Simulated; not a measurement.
# NaGe+ (triplet): PBE, BLYP, r2SCAN, B97M-V, PBE0, B3LYP over vertical spin and charge gaps, def2-QZVPP, part 2 of 3

Gaussian basis; def2-QZVPP, all electrons in the functionals. The steps go on from the part before.

**14. r2SCAN, charge 0, quartet**

in.yaml

```yaml
crystal:
  periodic: [false, false, false]
  atoms:
    - {symbol: Ge, position_ang: [0.000000, 0.000000, 0.000000]}
    - {symbol: Na, position_ang: [0.000000, 0.000000, 3.211600]}
basis:
  gaussian: {orbitals: "def2-QZVPP.json"}
magnetization: {spin_polarized: true, initial_magnetization: 3}
hamiltonian: {xc: {name: r2SCAN}}
```

Started as:

```sh
> dft run in.yaml --threads 1 --pin off --events-out ev --progress --plain --max-ram 2393MiB
```

What it wrote (excerpt; [...] marks lines left out):

```text
Functional definition: r2SCAN
  name "r2SCAN"
  cite "Furness, Kaplan, Ning, Perdew & Sun, J. Phys. Chem. Lett. 11, 8208 (2020) doi:10.1021/acs.jpclett.0c02405"
  cite "Furness, Kaplan, Ning, Perdew & Sun, J. Phys. Chem. Lett. 11, 9248 (2020) doi:10.1021/acs.jpclett.0c03077"
  parent r2scan
[...]
844 factors; their error is unknown
[...]
mean field -60933.08983008 eV, -2239.2497493237 hartree, gradient 4.0e-5 eV, S^2 3.751801; 3 other end points of the search recorded, 0 dependent functions left out
reference -60933.08986314 eV, -2239.2497505386 hartree; 23, 20 occupied and 124, 127 virtual orbitals, 844 factors
Total energy: -60933.08986314 eV, -2239.2497505386 hartree
```

Run time: 20 s. Hardware: 1 thread of Arm Neoverse V2, shared host; peak memory 0.31 GiB.

From the report: ⟨S²⟩ of the determinant 3.752 (pure quartet: 3.75).

From charge 1, triplet: -572.7 kJ/mol.

**15. r2SCAN, charge 1, singlet**

in.yaml, as its differences from that of step 14:

```diff
@@ -7,3 +7,4 @@
   gaussian: {orbitals: "def2-QZVPP.json"}
-magnetization: {spin_polarized: true, initial_magnetization: 3}
+total_charge: 1
+magnetization: {spin_polarized: true, initial_magnetization: 0}
 hamiltonian: {xc: {name: r2SCAN}}
```

The command is unchanged.

What it wrote (excerpt; [...] marks lines left out):

```text
Functional definition: r2SCAN
  name "r2SCAN"
  cite "Furness, Kaplan, Ning, Perdew & Sun, J. Phys. Chem. Lett. 11, 8208 (2020) doi:10.1021/acs.jpclett.0c02405"
  cite "Furness, Kaplan, Ning, Perdew & Sun, J. Phys. Chem. Lett. 11, 9248 (2020) doi:10.1021/acs.jpclett.0c03077"
  parent r2scan
[...]
844 factors; their error is unknown
[...]
mean field -60926.99615510 eV, -2239.0258108988 hartree, gradient 2.2e-6 eV, S^2 0.931152; 12 other end points of the search recorded, 0 dependent functions left out
reference -60926.99617277 eV, -2239.0258115479 hartree; 21, 21 occupied and 126, 126 virtual orbitals, 844 factors
Total energy: -60926.99617277 eV, -2239.0258115479 hartree
```

It took 76 s on 1 thread of Arm Neoverse V2, shared host; peak memory 0.36 GiB.

From the report: ⟨S²⟩ of the determinant 0.931 (pure singlet: 0.00). The determinant is far from a pure spin state, so its energy mixes those of several spin states (harmless only where they are near-degenerate, as at dissociation).

From charge 1, triplet: +15.3 kJ/mol.

**16. r2SCAN, charge 1, quintet**

in.yaml, as its differences from that of step 15:

```diff
@@ -8,3 +8,3 @@
 total_charge: 1
-magnetization: {spin_polarized: true, initial_magnetization: 0}
+magnetization: {spin_polarized: true, initial_magnetization: 4}
 hamiltonian: {xc: {name: r2SCAN}}
```

The command is unchanged.

What it wrote (excerpt; [...] marks lines left out):

```text
Functional definition: r2SCAN
  name "r2SCAN"
  cite "Furness, Kaplan, Ning, Perdew & Sun, J. Phys. Chem. Lett. 11, 8208 (2020) doi:10.1021/acs.jpclett.0c02405"
  cite "Furness, Kaplan, Ning, Perdew & Sun, J. Phys. Chem. Lett. 11, 9248 (2020) doi:10.1021/acs.jpclett.0c03077"
  parent r2scan
[...]
844 factors; their error is unknown
[...]
mean field -60922.25039494 eV, -2238.8514074295 hartree, gradient 6.0e-6 eV, S^2 6.002317; 0 other end points of the search recorded, 0 dependent functions left out
reference -60922.25041059 eV, -2238.8514080047 hartree; 23, 19 occupied and 124, 128 virtual orbitals, 844 factors
Total energy: -60922.25041059 eV, -2238.8514080047 hartree
```

Run time: 7 s. Hardware: 1 thread of Arm Neoverse V2, shared host.

From the report: ⟨S²⟩ of the determinant 6.002 (pure quintet: 6.00).

From charge 1, triplet: +473.2 kJ/mol.

**17. B97M-V, charge 1, triplet**

in.yaml, as its differences from that of step 16:

```diff
@@ -8,3 +8,3 @@
 total_charge: 1
-magnetization: {spin_polarized: true, initial_magnetization: 4}
-hamiltonian: {xc: {name: r2SCAN}}
+magnetization: {spin_polarized: true, initial_magnetization: 2}
+hamiltonian: {xc: {name: B97M-V}}
```

The command is unchanged.

What it wrote (excerpt; [...] marks lines left out):

```text
Functional definition: B97M-V
  name "B97M-V"
  cite "Mardirossian & Head-Gordon, J. Chem. Phys. 142, 074111 (2015) doi:10.1063/1.4907719"
  cite "Becke, J. Chem. Phys. 107, 8554 (1997) doi:10.1063/1.475007"
  cite "Vydrov & Van Voorhis, J. Chem. Phys. 133, 244103 (2010) doi:10.1063/1.3521275"
  # Of w^i u^j: cxij and so on, Table III.
[...]
  gx(w, u) = cx00 + cx01*u + cx02*u^2 + (cx10 + cx11*u)*w
[...]
  gos(w, u) = cos00 + cos01*u + cos03*u^3 + cos10*w + cos32*w^3*u^2
[...]
      + integral(e_c_pw_mod_opposite_spin*gos(b97_w_opposite, b97_u_opposite)) + vv10(b, c)
844 factors; their error is unknown
[...]
mean field -60916.40115550 eV, -2238.6364518448 hartree, gradient 3.6e-5 eV, S^2 2.002848; 8 other end points of the search recorded, 0 dependent functions left out
reference -60916.40122427 eV, -2238.6364543723 hartree; 22, 20 occupied and 125, 127 virtual orbitals, 844 factors
Total energy: -60916.40122427 eV, -2238.6364543723 hartree
```

Wall time 46 s (1 thread of Arm Neoverse V2, shared host); peak memory 0.4 GiB.

From the report: ⟨S²⟩ of the determinant 2.003 (pure triplet: 2.00).

**18. B97M-V, charge 0, doublet**

in.yaml, as its differences from that of step 17:

```diff
@@ -7,4 +7,3 @@
   gaussian: {orbitals: "def2-QZVPP.json"}
-total_charge: 1
-magnetization: {spin_polarized: true, initial_magnetization: 2}
+magnetization: {spin_polarized: true, initial_magnetization: 1}
 hamiltonian: {xc: {name: B97M-V}}
```

The command is unchanged.

What it wrote (excerpt; [...] marks lines left out):

```text
Functional definition: B97M-V
  name "B97M-V"
  cite "Mardirossian & Head-Gordon, J. Chem. Phys. 142, 074111 (2015) doi:10.1063/1.4907719"
  cite "Becke, J. Chem. Phys. 107, 8554 (1997) doi:10.1063/1.475007"
  cite "Vydrov & Van Voorhis, J. Chem. Phys. 133, 244103 (2010) doi:10.1063/1.3521275"
  # Of w^i u^j: cxij and so on, Table III.
[...]
  gx(w, u) = cx00 + cx01*u + cx02*u^2 + (cx10 + cx11*u)*w
[...]
  gos(w, u) = cos00 + cos01*u + cos03*u^3 + cos10*w + cos32*w^3*u^2
[...]
      + integral(e_c_pw_mod_opposite_spin*gos(b97_w_opposite, b97_u_opposite)) + vv10(b, c)
844 factors; their error is unknown
[...]
mean field -60922.04586657 eV, -2238.8438911505 hartree, gradient 2.0e-5 eV, S^2 1.289534; 20 other end points of the search recorded, 0 dependent functions left out
reference -60922.04594060 eV, -2238.8438938712 hartree; 22, 21 occupied and 125, 126 virtual orbitals, 844 factors
Total energy: -60922.04594060 eV, -2238.8438938712 hartree
```

It took 2.8 min on 1 thread of Arm Neoverse V2, shared host; peak memory 0.45 GiB.

From the report: ⟨S²⟩ of the determinant 1.290 (pure doublet: 0.75). The determinant is far from a pure spin state, so its energy mixes those of several spin states (harmless only where they are near-degenerate, as at dissociation).

From charge 1, triplet: -544.6 kJ/mol.

**19. B97M-V, charge 0, quartet**

in.yaml, as its differences from that of step 18:

```diff
@@ -7,3 +7,3 @@
   gaussian: {orbitals: "def2-QZVPP.json"}
-magnetization: {spin_polarized: true, initial_magnetization: 1}
+magnetization: {spin_polarized: true, initial_magnetization: 3}
 hamiltonian: {xc: {name: B97M-V}}
```

The command is unchanged.

What it wrote (excerpt; [...] marks lines left out):

```text
Functional definition: B97M-V
  name "B97M-V"
  cite "Mardirossian & Head-Gordon, J. Chem. Phys. 142, 074111 (2015) doi:10.1063/1.4907719"
  cite "Becke, J. Chem. Phys. 107, 8554 (1997) doi:10.1063/1.475007"
  cite "Vydrov & Van Voorhis, J. Chem. Phys. 133, 244103 (2010) doi:10.1063/1.3521275"
  # Of w^i u^j: cxij and so on, Table III.
[...]
  gx(w, u) = cx00 + cx01*u + cx02*u^2 + (cx10 + cx11*u)*w
[...]
  gos(w, u) = cos00 + cos01*u + cos03*u^3 + cos10*w + cos32*w^3*u^2
[...]
      + integral(e_c_pw_mod_opposite_spin*gos(b97_w_opposite, b97_u_opposite)) + vv10(b, c)
844 factors; their error is unknown
[...]
mean field -60922.18488473 eV, -2238.8489999737 hartree, gradient 9.8e-6 eV, S^2 3.753029; 6 other end points of the search recorded, 0 dependent functions left out
reference -60922.18497060 eV, -2238.8490031294 hartree; 23, 20 occupied and 124, 127 virtual orbitals, 844 factors
Total energy: -60922.18497060 eV, -2238.8490031294 hartree
```

Run time: 50 s. Hardware: 1 thread of Arm Neoverse V2, shared host; peak memory 0.44 GiB.

From the report: ⟨S²⟩ of the determinant 3.753 (pure quartet: 3.75).

From charge 1, triplet: -558.0 kJ/mol.

**20. B97M-V, charge 1, singlet**

in.yaml, as its differences from that of step 19:

```diff
@@ -7,3 +7,4 @@
   gaussian: {orbitals: "def2-QZVPP.json"}
-magnetization: {spin_polarized: true, initial_magnetization: 3}
+total_charge: 1
+magnetization: {spin_polarized: true, initial_magnetization: 0}
 hamiltonian: {xc: {name: B97M-V}}
```

Launched as before.

What it wrote (excerpt; [...] marks lines left out):

```text
Functional definition: B97M-V
  name "B97M-V"
  cite "Mardirossian & Head-Gordon, J. Chem. Phys. 142, 074111 (2015) doi:10.1063/1.4907719"
  cite "Becke, J. Chem. Phys. 107, 8554 (1997) doi:10.1063/1.475007"
  cite "Vydrov & Van Voorhis, J. Chem. Phys. 133, 244103 (2010) doi:10.1063/1.3521275"
  # Of w^i u^j: cxij and so on, Table III.
[...]
  gx(w, u) = cx00 + cx01*u + cx02*u^2 + (cx10 + cx11*u)*w
[...]
  gos(w, u) = cos00 + cos01*u + cos03*u^3 + cos10*w + cos32*w^3*u^2
[...]
      + integral(e_c_pw_mod_opposite_spin*gos(b97_w_opposite, b97_u_opposite)) + vv10(b, c)
844 factors; their error is unknown
[...]
mean field -60916.27031648 eV, -2238.6316435996 hartree, gradient 1.1e-5 eV, S^2 0.807902; 16 other end points of the search recorded, 0 dependent functions left out
reference -60916.27037971 eV, -2238.6316459232 hartree; 21, 21 occupied and 126, 126 virtual orbitals, 844 factors
Total energy: -60916.27037971 eV, -2238.6316459232 hartree
```

It took 1.9 min on 1 thread of Arm Neoverse V2, shared host; peak memory 0.44 GiB.

From the report: ⟨S²⟩ of the determinant 0.808 (pure singlet: 0.00). The determinant is far from a pure spin state, so its energy mixes those of several spin states (harmless only where they are near-degenerate, as at dissociation).

From charge 1, triplet: +12.6 kJ/mol.

**21. B97M-V, charge 1, quintet**

in.yaml, as its differences from that of step 20:

```diff
@@ -8,3 +8,3 @@
 total_charge: 1
-magnetization: {spin_polarized: true, initial_magnetization: 0}
+magnetization: {spin_polarized: true, initial_magnetization: 4}
 hamiltonian: {xc: {name: B97M-V}}
```

Launched as before.

What it wrote (excerpt; [...] marks lines left out):

```text
Functional definition: B97M-V
  name "B97M-V"
  cite "Mardirossian & Head-Gordon, J. Chem. Phys. 142, 074111 (2015) doi:10.1063/1.4907719"
  cite "Becke, J. Chem. Phys. 107, 8554 (1997) doi:10.1063/1.475007"
  cite "Vydrov & Van Voorhis, J. Chem. Phys. 133, 244103 (2010) doi:10.1063/1.3521275"
  # Of w^i u^j: cxij and so on, Table III.
[...]
  gx(w, u) = cx00 + cx01*u + cx02*u^2 + (cx10 + cx11*u)*w
[...]
  gos(w, u) = cos00 + cos01*u + cos03*u^3 + cos10*w + cos32*w^3*u^2
[...]
      + integral(e_c_pw_mod_opposite_spin*gos(b97_w_opposite, b97_u_opposite)) + vv10(b, c)
844 factors; their error is unknown
[...]
mean field -60910.62203402 eV, -2238.4240730476 hartree, gradient 1.4e-5 eV, S^2 6.001803; 0 other end points of the search recorded, 0 dependent functions left out
reference -60910.62209651 eV, -2238.4240753442 hartree; 23, 19 occupied and 124, 128 virtual orbitals, 844 factors
Total energy: -60910.62209651 eV, -2238.4240753442 hartree
```

Run time: 20 s. Hardware: 1 thread of Arm Neoverse V2, shared host; peak memory 0.31 GiB.

From the report: ⟨S²⟩ of the determinant 6.002 (pure quintet: 6.00).

From charge 1, triplet: +557.6 kJ/mol.

**22. PBE0, charge 1, triplet**

in.yaml, as its differences from that of step 21:

```diff
@@ -8,3 +8,4 @@
 total_charge: 1
-magnetization: {spin_polarized: true, initial_magnetization: 4}
-hamiltonian: {xc: {name: B97M-V}}
+magnetization: {spin_polarized: true, initial_magnetization: 2}
+hamiltonian: {xc: {name: PBE0}}
+output: {orbitals: {seedname: orbitals}}
```

Same command.

What it wrote (excerpt; [...] marks lines left out):

```text
Functional definition: PBE0
  name "PBE0"
  cite "Adamo & Barone, J. Chem. Phys. 110, 6158 (1999) doi:10.1063/1.478522"
  cite "Perdew, Burke & Ernzerhof, Phys. Rev. Lett. 77, 3865 (1996) doi:10.1103/PhysRevLett.77.3865"
  parent pbe
[...]
891 factors; their error is unknown
[...]
mean field -60918.40760524 eV, -2238.7101875128 hartree, gradient 2.3e-5 eV, S^2 2.003402; 1 other end points of the search recorded, 0 dependent functions left out
reference -60918.40763946 eV, -2238.7101887705 hartree; 22, 20 occupied and 125, 127 virtual orbitals, 891 factors
Total energy: -60918.40763946 eV, -2238.7101887705 hartree
```

Run time: 8 s. Hardware: 1 thread of Arm Neoverse V2, shared host; peak memory 0.32 GiB.

From the report: ⟨S²⟩ of the determinant 2.003 (pure triplet: 2.00).

**23. PBE0, charge 0, doublet**

in.yaml, as its differences from that of step 22:

```diff
@@ -7,4 +7,3 @@
   gaussian: {orbitals: "def2-QZVPP.json"}
-total_charge: 1
-magnetization: {spin_polarized: true, initial_magnetization: 2}
+magnetization: {spin_polarized: true, initial_magnetization: 1}
 hamiltonian: {xc: {name: PBE0}}
```

Launched as before.

What it wrote (excerpt; [...] marks lines left out):

```text
Functional definition: PBE0
  name "PBE0"
  cite "Adamo & Barone, J. Chem. Phys. 110, 6158 (1999) doi:10.1063/1.478522"
  cite "Perdew, Burke & Ernzerhof, Phys. Rev. Lett. 77, 3865 (1996) doi:10.1103/PhysRevLett.77.3865"
  parent pbe
[...]
891 factors; their error is unknown
[...]
mean field -60924.07084900 eV, -2238.9183078822 hartree, gradient 2.3e-5 eV, S^2 1.437018; 16 other end points of the search recorded, 0 dependent functions left out
reference -60924.07088467 eV, -2238.9183091932 hartree; 22, 21 occupied and 125, 126 virtual orbitals, 891 factors
Total energy: -60924.07088467 eV, -2238.9183091932 hartree
```

Run time: 44 s. Hardware: 1 thread of Arm Neoverse V2, shared host; peak memory 0.36 GiB.

From the report: ⟨S²⟩ of the determinant 1.437 (pure doublet: 0.75). The determinant is far from a pure spin state, so its energy mixes those of several spin states (harmless only where they are near-degenerate, as at dissociation).

From charge 1, triplet: -546.4 kJ/mol.

**24. PBE0, charge 0, quartet**

in.yaml, as its differences from that of step 23:

```diff
@@ -7,3 +7,3 @@
   gaussian: {orbitals: "def2-QZVPP.json"}
-magnetization: {spin_polarized: true, initial_magnetization: 1}
+magnetization: {spin_polarized: true, initial_magnetization: 3}
 hamiltonian: {xc: {name: PBE0}}
```

Launched as before.

What it wrote (excerpt; [...] marks lines left out):

```text
Functional definition: PBE0
  name "PBE0"
  cite "Adamo & Barone, J. Chem. Phys. 110, 6158 (1999) doi:10.1063/1.478522"
  cite "Perdew, Burke & Ernzerhof, Phys. Rev. Lett. 77, 3865 (1996) doi:10.1103/PhysRevLett.77.3865"
  parent pbe
[...]
891 factors; their error is unknown
[...]
mean field -60924.27228144 eV, -2238.9257103879 hartree, gradient 1.8e-5 eV, S^2 3.751143; 1 other end points of the search recorded, 0 dependent functions left out
reference -60924.27232618 eV, -2238.9257120323 hartree; 23, 20 occupied and 124, 127 virtual orbitals, 891 factors
Total energy: -60924.27232618 eV, -2238.9257120323 hartree
```

Run time: 7 s. Hardware: 1 thread of Arm Neoverse V2, shared host; peak memory 0.32 GiB.

From the report: ⟨S²⟩ of the determinant 3.751 (pure quartet: 3.75).

From charge 1, triplet: -565.9 kJ/mol.

**25. PBE0, charge 1, singlet**

in.yaml, as its differences from that of step 24:

```diff
@@ -7,3 +7,4 @@
   gaussian: {orbitals: "def2-QZVPP.json"}
-magnetization: {spin_polarized: true, initial_magnetization: 3}
+total_charge: 1
+magnetization: {spin_polarized: true, initial_magnetization: 0}
 hamiltonian: {xc: {name: PBE0}}
```

The command is unchanged.

What it wrote (excerpt; [...] marks lines left out):

```text
Functional definition: PBE0
  name "PBE0"
  cite "Adamo & Barone, J. Chem. Phys. 110, 6158 (1999) doi:10.1063/1.478522"
  cite "Perdew, Burke & Ernzerhof, Phys. Rev. Lett. 77, 3865 (1996) doi:10.1103/PhysRevLett.77.3865"
  parent pbe
[...]
891 factors; their error is unknown
[...]
mean field -60918.24736492 eV, -2238.7042987895 hartree, gradient 8.3e-6 eV, S^2 0.875620; 8 other end points of the search recorded, 0 dependent functions left out
reference -60918.24739634 eV, -2238.7042999445 hartree; 21, 21 occupied and 126, 126 virtual orbitals, 891 factors
Total energy: -60918.24739634 eV, -2238.7042999445 hartree
```

Run time: 32 s. Hardware: 1 thread of Arm Neoverse V2, shared host; peak memory 0.48 GiB.

From the report: ⟨S²⟩ of the determinant 0.876 (pure singlet: 0.00). The determinant is far from a pure spin state, so its energy mixes those of several spin states (harmless only where they are near-degenerate, as at dissociation).

From charge 1, triplet: +15.5 kJ/mol.

[end of part 2 of 3]
